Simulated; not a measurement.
# C₅H₉AlO₂: single points with varied inputs

Aim: run C₅H₉AlO₂ under a spread of inputs, and see what each costs and gives.

The runs use an electronic-structure code, Gaussian basis; the settings change from run to run.

**1. The relaxed structure**

An earlier PBE0-D4 in a triple-zeta def2 set relaxation fixed the geometry.

SMILES `[CH3][Al-]1([CH3])[O]C=CC=[O+]1`, 17 atoms, charge 0, spin multiplicity 1.

Atoms are counted from 1 here; the program's logs count them from 0.

Bond lengths: C1–Al2 1.953 Å, C1–H9 1.095 Å, C1–H10 1.095 Å, C1–H11 1.095 Å, Al2–C3 1.953 Å, Al2–O4 1.861 Å, Al2–O8 1.861 Å, C3–H12 1.095 Å, C3–H13 1.095 Å, C3–H14 1.095 Å, O4–C5 1.263 Å, C5–C6 1.391 Å, C5–H15 1.095 Å, C6–C7 1.391 Å, C6–H16 1.081 Å, C7–O8 1.263 Å, C7–H17 1.095 Å. Angles: Al2–C1–H9 111.6°, Al2–C1–H10 111.6°, Al2–C1–H11 112.3°, H9–C1–H10 106.7°, H9–C1–H11 107.1°, H10–C1–H11 107.1°, C1–Al2–C3 123.4°, C1–Al2–O4 108.9°, C1–Al2–O8 108.9°, C3–Al2–O4 108.8°, C3–Al2–O8 108.8°, O4–Al2–O8 94.1°, Al2–C3–H12 112.3°, Al2–C3–H13 111.7°, Al2–C3–H14 111.6°, H12–C3–H13 107.1°, H12–C3–H14 107.1°, H13–C3–H14 106.7° and more.

**2. BCCD(T)/def2-mTZVPP**

Set apart from the defaults: atoms shaken by 0.08 Å, finite nuclei, the search for lower states set to off.

Contents of in.yaml:

```yaml
crystal:
  periodic: [false, false, false]
  atoms:
    - {symbol: C, position_ang: [0.304499, -1.007724, -2.211323]}
    - {symbol: Al, position_ang: [0.555768, -0.307384, -0.499448]}
    - {symbol: C, position_ang: [2.155196, -0.639220, 0.612182]}
    - {symbol: O, position_ang: [-0.092161, 1.364233, -0.329105]}
    - {symbol: C, position_ang: [-1.083874, 1.924486, 0.333152]}
    - {symbol: C, position_ang: [-1.841723, 0.978892, 1.027301]}
    - {symbol: C, position_ang: [-1.685083, -0.279168, 1.279341]}
    - {symbol: O, position_ang: [-0.718891, -0.972096, 0.772247]}
    - {symbol: H, position_ang: [0.489440, -2.129280, -2.095479]}
    - {symbol: H, position_ang: [0.910756, -0.528038, -2.775707]}
    - {symbol: H, position_ang: [-0.754446, -0.846087, -2.402377]}
    - {symbol: H, position_ang: [2.120513, 0.025401, 1.503863]}
    - {symbol: H, position_ang: [2.932472, 0.074411, 0.203683]}
    - {symbol: H, position_ang: [2.635350, -1.574495, 0.852510]}
    - {symbol: H, position_ang: [-1.167856, 2.969503, 0.164954]}
    - {symbol: H, position_ang: [-2.715877, 1.670588, 1.629189]}
    - {symbol: H, position_ang: [-2.387819, -0.780458, 1.928714]}
basis:
  gaussian: {orbitals: def2-mTZVPP, nuclear_model: gaussian}
hamiltonian: {xc: {name: HF}}
correlation: {method: bccd_t}
scf: {lower_state_search: off}
```

Run with:

```
$ dft run in.yaml --threads 4 --pin off --events-out ev --progress --plain --max-ram 66560MiB --backend cuda --devices 0, --max-vram 37GiB
```

Log (excerpt; [...] marks lines left out):

```text
Functional definition: HF
  name "HF"
  cite "Fock, Z. Phys. 61, 126 (1930) doi:10.1007/BF01340294"
  parent pbe
[...]
1935 factors; integrals over basis functions are off by at most 1.2e-3 eV
[...]
mean field -15955.09640157 eV, -586.3389780048 hartree, gradient 4.3e-6 eV, S^2 0.000000; 0 other end points of the search recorded, 0 dependent functions left out
12 core orbitals not correlated: weight in the atoms' cores, before any rotation towards them, 1.000 or more for the frozen orbitals, at most 0.000 for the correlated occupied ones
reference -15955.09640157 eV, -586.3389780048 hartree; 22, 22 occupied and 176, 176 virtual orbitals, 1935 factors
second order -32.26796926 eV of doubles, -0.00000000 eV of singles
cycle   1  -32.43313948 eV  change   -1.7e-1 eV  update   1.6e-1
[...]
cycle  13  -33.54315757 eV  change    8.9e-6 eV  update   1.1e-5
perturbative correction -1.50564752 eV, -0.0553315256 hartree
Total energy: -15990.14520665 eV, -587.6269978348 hartree
Checks for a lower state left out: stability, starts, cluster_reference, orbital_swaps, neighbouring_geometries, increment
```

Wall time 9.5 s (1 × H100 (card shared with other runs) with 4 threads of AMD EPYC 7R13, shared host); peak host memory 0.81 GiB.

**3. CAM-B3LYP/cc-pVTZ-DK**

This run has D4 dispersion, the search for lower states set to light.

Contents of in.yaml:

```yaml
crystal:
  periodic: [false, false, false]
  atoms:
    - {symbol: C, position_ang: [0.319501, -1.064146, -2.131048]}
    - {symbol: Al, position_ang: [0.574190, -0.342258, -0.334688]}
    - {symbol: C, position_ang: [2.258253, -0.465476, 0.646028]}
    - {symbol: O, position_ang: [-0.007908, 1.425334, -0.307903]}
    - {symbol: C, position_ang: [-1.014641, 1.871097, 0.311839]}
    - {symbol: C, position_ang: [-1.888828, 1.122787, 1.092487]}
    - {symbol: C, position_ang: [-1.722982, -0.247162, 1.263764]}
    - {symbol: O, position_ang: [-0.802527, -0.950842, 0.759905]}
    - {symbol: H, position_ang: [0.500618, -2.143677, -2.161614]}
    - {symbol: H, position_ang: [1.008167, -0.608569, -2.850305]}
    - {symbol: H, position_ang: [-0.695332, -0.896739, -2.505921]}
    - {symbol: H, position_ang: [2.198647, 0.004277, 1.633081]}
    - {symbol: H, position_ang: [3.076903, 0.021617, 0.105993]}
    - {symbol: H, position_ang: [2.559076, -1.506754, 0.802169]}
    - {symbol: H, position_ang: [-1.198515, 2.946329, 0.212012]}
    - {symbol: H, position_ang: [-2.718853, 1.617647, 1.576023]}
    - {symbol: H, position_ang: [-2.445758, -0.783454, 1.888186]}
basis:
  gaussian: {orbitals: cc-pVTZ-DK}
hamiltonian: {xc: {name: CAM-B3LYP}, dispersion: d4}
scf: {lower_state_search: light}
```

The command is unchanged.

Log (excerpt; [...] marks lines left out):

```text
Functional definition: CAM-B3LYP
  name "CAM-B3LYP"
  cite "Yanai, Tew & Handy, Chem. Phys. Lett. 393, 51 (2004) doi:10.1016/j.cplett.2004.06.011"
  cite "Iikura, Tsuneda, Yanai & Hirao, J. Chem. Phys. 115, 3540 (2001) doi:10.1063/1.1383587"
  cite "Becke, Phys. Rev. A 38, 3098 (1988) doi:10.1103/PhysRevA.38.3098"
  cite "Lee, Yang & Parr, Phys. Rev. B 37, 785 (1988) doi:10.1103/PhysRevB.37.785"
  cite "Vosko, Wilk & Nusair, Can. J. Phys. 58, 1200 (1980) doi:10.1139/p80-159"
[...]
  # Exact exchange under (alpha + beta erf(omega r))/r, Becke's under what is left of 1/r.
[...]
1983 factors; their error is unknown
510 factors; integrals over basis functions are off by at most 1.1e-5 eV
[...]
mean field -16041.82457003 eV, -589.5261794094 hartree, gradient 3.7e-5 eV, S^2 0.000000; 0 other end points of the search recorded, 0 dependent functions left out
reference -16041.82473943 eV, -589.5261856345 hartree; 34, 34 occupied and 336, 336 virtual orbitals, 1983 factors
Total energy: -16042.18910230 eV, -589.5395757231 hartree
Relativity: scalar
```

Wall time 11 s (1 × H100 (card shared with other runs) with 4 threads of AMD EPYC 7R13, shared host); peak host memory 0.9 GiB.

**4. revPBE/pcseg-2**

Options: charge -1, multiplicity 2, D3(BJ) with three-body dispersion.

in.yaml, as its differences from that of step 3:

```diff
@@ -21,4 +21,6 @@
 basis:
-  gaussian: {orbitals: cc-pVTZ-DK}
-hamiltonian: {xc: {name: CAM-B3LYP}, dispersion: d4}
-scf: {lower_state_search: light}
+  gaussian: {orbitals: pcseg-2}
+total_charge: -1
+magnetization: {spin_polarized: true, initial_magnetization: 1}
+hamiltonian: {xc: {name: revPBE}, dispersion: d3bjatm}
+output: {forces: true}
```

The command is unchanged.

Log (excerpt; [...] marks lines left out):

```text
Functional definition: revPBE
  name "revPBE"
  cite "Zhang & Yang, Phys. Rev. Lett. 80, 890 (1998) doi:10.1103/PhysRevLett.80.890"
  cite "Perdew, Burke & Ernzerhof, Phys. Rev. Lett. 77, 3865 (1996) doi:10.1103/PhysRevLett.77.3865"
[...]
1836 factors; their error is unknown
[...]
mean field -16025.41464063 eV, -588.9231256268 hartree, gradient 2.2e-5 eV, S^2 0.758255; 4 other end points of the search recorded, 0 dependent functions left out
[...]
reference -16025.41473081 eV, -588.9231289409 hartree; 35, 34 occupied and 335, 336 virtual orbitals, 1836 factors
Total energy: -16026.37553348 eV, -588.9584377879 hartree
Atom 0 at     0.319501    -1.064146    -2.131048 Å, force     0.231062    -0.196852    -0.266822 eV/Å
Atom 1 at     0.574190    -0.342258    -0.334688 Å, force    -1.757193     1.041702     1.010387 eV/Å
[...]
Atom 7 at    -0.802527    -0.950842     0.759905 Å, force     3.599489    -2.662633    -1.988246 eV/Å
Atom 8 at     0.500618    -2.143677    -2.161614 Å, force     0.051471    -0.333489    -0.069224 eV/Å
Atom 9 at     1.008167    -0.608569    -2.850305 Å, force     0.195631     0.101954    -0.263777 eV/Å
Atom 10 at    -0.695332    -0.896739    -2.505921 Å, force    -0.226044     0.087989     0.029507 eV/Å
Atom 11 at     2.198647     0.004277     1.633081 Å, force    -0.126705     0.120261     0.170358 eV/Å
Atom 12 at     3.076903     0.021617     0.105993 Å, force     0.294147     0.129716    -0.127237 eV/Å
Atom 13 at     2.559076    -1.506754     0.802169 Å, force     0.145962    -0.304023     0.069674 eV/Å
Atom 14 at    -1.198515     2.946329     0.212012 Å, force    -0.115427     0.425694    -0.007259 eV/Å
Atom 15 at    -2.718853     1.617647     1.576023 Å, force    -0.298994     0.178087     0.173917 eV/Å
Atom 16 at    -2.445758    -0.783454     1.888186 Å, force    -0.314009    -0.168401     0.259749 eV/Å
Dipole moment:     0.219956    -0.130649    -0.127093 e Å
```

Wall time 10 s (1 × H100 (card shared with other runs) with 4 threads of AMD EPYC 7R13, shared host); peak host memory 0.96 GiB.

Largest force 4.899 eV/Å, ⟨S²⟩ 0.758.

**5. r2SCAN0/cc-pVDZ**

Set apart from the defaults: unrestricted orbitals, D4 dispersion, high accuracy.

in.yaml, as its differences from that of step 4:

```diff
@@ -21,6 +21,6 @@
 basis:
-  gaussian: {orbitals: pcseg-2}
-total_charge: -1
-magnetization: {spin_polarized: true, initial_magnetization: 1}
-hamiltonian: {xc: {name: revPBE}, dispersion: d3bjatm}
+  gaussian: {orbitals: cc-pVDZ}
+magnetization: {spin_polarized: true, initial_magnetization: 0}
+hamiltonian: {xc: {name: r2SCAN0}, dispersion: d4}
+accuracy: high
 output: {forces: true}
```

Run with:

```
$ dft run in.yaml --threads 4 --pin off --events-out ev --progress --plain --max-ram 66560MiB --backend cpu
```

Log (excerpt; [...] marks lines left out):

```text
Functional definition: r2SCAN0
  name "r2SCAN0"
  cite "Bursch, Neugebauer, Ehlert & Grimme, J. Chem. Phys. 156, 134105 (2022) doi:10.1063/5.0086040"
  cite "Furness, Kaplan, Ning, Perdew & Sun, J. Phys. Chem. Lett. 11, 8208 (2020) doi:10.1021/acs.jpclett.0c02405"
  cite "Furness, Kaplan, Ning, Perdew & Sun, J. Phys. Chem. Lett. 11, 9248 (2020) doi:10.1021/acs.jpclett.0c03077"
  parent r2scan
[...]
3893 factors; integrals over basis functions are off by at most 2.8e-8 eV
[...]
mean field -16018.60673083 eV, -588.6729395565 hartree, gradient 1.6e-8 eV, S^2 0.000000; 0 other end points of the search recorded, 0 dependent functions left out
[...]
reference -16018.60673339 eV, -588.6729396505 hartree; 34, 34 occupied and 127, 127 virtual orbitals, 3893 factors
Total energy: -16018.73804135 eV, -588.6777651289 hartree
[...]
Atom 7 at    -0.802527    -0.950842     0.759905 Å, force    -0.179297    -0.192139     0.165671 eV/Å
Atom 8 at     0.500618    -2.143677    -2.161614 Å, force     0.030059    -0.155650    -0.008408 eV/Å
Atom 9 at     1.008167    -0.608569    -2.850305 Å, force     0.101889     0.060894    -0.105492 eV/Å
Atom 10 at    -0.695332    -0.896739    -2.505921 Å, force    -0.150031     0.022249    -0.061027 eV/Å
Atom 11 at     2.198647     0.004277     1.633081 Å, force    -0.002631     0.068458     0.148942 eV/Å
Atom 12 at     3.076903     0.021617     0.105993 Å, force     0.122043     0.065807    -0.078183 eV/Å
Atom 13 at     2.559076    -1.506754     0.802169 Å, force     0.048903    -0.150022     0.019965 eV/Å
Atom 14 at    -1.198515     2.946329     0.212012 Å, force    -0.009942     0.143519    -0.023629 eV/Å
Atom 15 at    -2.718853     1.617647     1.576023 Å, force    -0.122036     0.072735     0.071175 eV/Å
Atom 16 at    -2.445758    -0.783454     1.888186 Å, force    -0.086621    -0.085917     0.079371 eV/Å
Dipole moment:    -0.591482     0.351759     0.342451 e Å
```

It took 22 s on 4 threads of AMD EPYC 7R13, shared host; peak memory 1.7 GiB.

Largest force 0.694 eV/Å, dipole 3.69 D, ⟨S²⟩ 0.000.

**6. B3LYP5/aug-cc-pVDZ**

Set apart from the defaults: multiplicity 3, coordinates scaled by 1.25, a grid of angular degree 47, the search for lower states set to off.

Contents of in.yaml:

```yaml
crystal:
  periodic: [false, false, false]
  atoms:
    - {symbol: C, position_ang: [0.399377, -1.330182, -2.663810]}
    - {symbol: Al, position_ang: [0.717737, -0.427823, -0.418360]}
    - {symbol: C, position_ang: [2.822817, -0.581846, 0.807535]}
    - {symbol: O, position_ang: [-0.009885, 1.781667, -0.384879]}
    - {symbol: C, position_ang: [-1.268302, 2.338871, 0.389799]}
    - {symbol: C, position_ang: [-2.361035, 1.403484, 1.365609]}
    - {symbol: C, position_ang: [-2.153727, -0.308953, 1.579705]}
    - {symbol: O, position_ang: [-1.003159, -1.188552, 0.949881]}
    - {symbol: H, position_ang: [0.625772, -2.679597, -2.702018]}
    - {symbol: H, position_ang: [1.260209, -0.760712, -3.562881]}
    - {symbol: H, position_ang: [-0.869166, -1.120924, -3.132401]}
    - {symbol: H, position_ang: [2.748309, 0.005346, 2.041352]}
    - {symbol: H, position_ang: [3.846128, 0.027022, 0.132492]}
    - {symbol: H, position_ang: [3.198845, -1.883442, 1.002711]}
    - {symbol: H, position_ang: [-1.498144, 3.682911, 0.265015]}
    - {symbol: H, position_ang: [-3.398566, 2.022059, 1.970029]}
    - {symbol: H, position_ang: [-3.057198, -0.979317, 2.360233]}
basis:
  gaussian: {orbitals: aug-cc-pVDZ, final_grid: {core_spheres: 20, valence_spheres: 16, degree: 47}}
magnetization: {spin_polarized: true, initial_magnetization: 2}
hamiltonian: {xc: {name: B3LYP5}}
scf: {lower_state_search: off}
```

The command is unchanged.

Log (excerpt; [...] marks lines left out):

```text
Functional definition: B3LYP5
  name "B3LYP5"
  cite "Stephens, Devlin, Chabalowski & Frisch, J. Phys. Chem. 98, 11623 (1994) doi:10.1021/j100096a001"
  cite "Becke, Phys. Rev. A 38, 3098 (1988) doi:10.1103/PhysRevA.38.3098"
  cite "Lee, Yang & Parr, Phys. Rev. B 37, 785 (1988) doi:10.1103/PhysRevB.37.785"
  cite "Vosko, Wilk & Nusair, Can. J. Phys. 58, 1200 (1980) doi:10.1139/p80-159"
[...]
2405 factors; their error is unknown
[...]
mean field -16002.40956927 eV, -588.0777048479 hartree, gradient 3.4e-6 eV, S^2 2.011759; 0 other end points of the search recorded, 0 dependent functions left out
reference -16002.41006708 eV, -588.0777231420 hartree; 35, 33 occupied and 234, 236 virtual orbitals, 2405 factors
Total energy: -16002.41006708 eV, -588.0777231420 hartree
Checks for a lower state left out: stability, starts, cluster_reference, orbital_swaps, neighbouring_geometries, increment
```

Wall time 12 s (4 threads of AMD EPYC 7R13, shared host); peak memory 1.3 GiB.

⟨S²⟩ 2.012.

(Part 1 of 2 ends here.)
